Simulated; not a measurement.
# CuPb2O2F2: tuning --slots

CuPb2O2F2:

```
Pb Cu F O
1.0
    -2.01727    2.01727    6.76067
     2.01727   -2.01727    6.76067
     2.01727    2.01727   -6.76067
Pb Cu F O
2 1 2 2
Direct
  0.63261 0.63261 0.00000
  0.36739 0.36739 0.00000
  0.00000 0.00000 0.00000
  0.25000 0.75000 0.50000
  0.75000 0.25000 0.50000
  0.00000 0.50000 0.50000
  0.50000 0.00000 0.50000
```

The cell comes from a database or a generator and needn't be the stable form of this composition.

* Program: an electronic-structure code
* Task: tuning run
* Functional: r2SCAN
* Potentials or basis: built-in PAW earlier set
* Cutoff: 1300 eV
* Density cutoff: 5200 eV
* k mesh: 8 × 8 × 8
* Occupations: methfessel-paxton, width 0.1 eV
* Spin: no spin polarisation

These are the settings of the first run; the series varies --slots, with any setting tied to it.

Hardware: 16 threads of Arm Neoverse N1.

```csv
--slots,energy less the last converged row (meV/atom),SCF cycles,wall time (s),peak memory (GiB)
16,0.00,16,34,4.9
8,0.00,16,35,3.4
4,0.00,16,37,2.8
2,0.00,16,43,2.5
1,0.00,16,59,2.3
```

Fastest here: 16 (34 s), level within noise with 8, 4; slowest of those that converged: 1 (59 s). These are single runs, one after another on one machine, so differences under about a fifth mean little.

Caveat: an odd number of electrons without spin polarisation forces a metal; a magnetic or distorted state may lie lower; the run has no spin polarisation; semilocal functionals often make such compounds metallic where correlation or magnetic order opens a gap, which also shifts bond lengths. Spin-orbit coupling is left out, which matters for the levels of Pb.
